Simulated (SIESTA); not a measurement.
## KZrO3 under changes of volume

One of the cells (15.531 Å³/atom); the others are scaled copies at fixed shape and fractional positions:

```
Zr K O
1.0
     4.26635    0.00000    0.00000
     0.00000    4.26635    0.00000
     0.00000    0.00000    4.26635
Zr K O
1 1 3
Cartesian
  2.1332 2.1332 2.1332
  0.0000 0.0000 0.0000
  0.0000 2.1332 2.1332
  2.1332 0.0000 2.1332
  2.1332 2.1332 0.0000
```

The cell comes from a database or a generator and needn't be the stable form of this composition.

```yaml
Program: SIESTA 5.4.2
Functional: PBEsol
Potentials_or_basis: PseudoDojo 0.4 standard (PBEsol files)
Basis: DZP (energy shift 0.003 Ry; two zetas on semicore shells; d shell added on K)
Grid_cutoff: 800 Ry
Energy_shift: 0.003 Ry
k_mesh: 6 × 6 × 6
Occupations: fermi-dirac, width 0.05 eV
Spin: no spin polarisation
```

```csv
volume (Å³/atom),energy over the lowest point (meV/atom),pressure (GPa)
14.313,?,?
14.617,0.00,1.2
14.922,0.27,-1.5
15.531,15.39,-6.2
15.836,29.18,-8.2
16.140,46.60,-10.0
```

Problem. What does the run at 14.313 Å³/atom give?

Solution. Energy over the lowest point 5.33 meV/atom; pressure 4.3 GPa.

Worked out: A Birch-Murnaghan fit of order 3 (a polynomial in V^(-2/3)) to the other rows has its minimum at 14.75 Å³/atom with B0 = V·E''(V) = 136 GPa and B' = 4.3. It gives 5.30 meV/atom at 14.313 Å³/atom, against the run's 5.33, and -dE/dV = 4.4 GPa, against 4.3.

Energies are extrapolated to zero smearing.

Caveats: the basis of atomic orbitals isn't converged, which shifts pressures, moduli and gaps; an odd number of electrons without spin polarisation forces a metal; a magnetic or distorted state may lie lower.

Cost: 6 timed runs behind this (PBEsol single point; inputs of 5 atoms) took 2.3 to 3.2 min of wall time each (median 2.8 min), on one thread of Intel Xeon Platinum 8259CL (Skylake/Cascade Lake). Launch command of the longest: `siesta < KZrO3.fdf > KZrO3.out 2>&1`. The hosts were shared, so the times are rough.
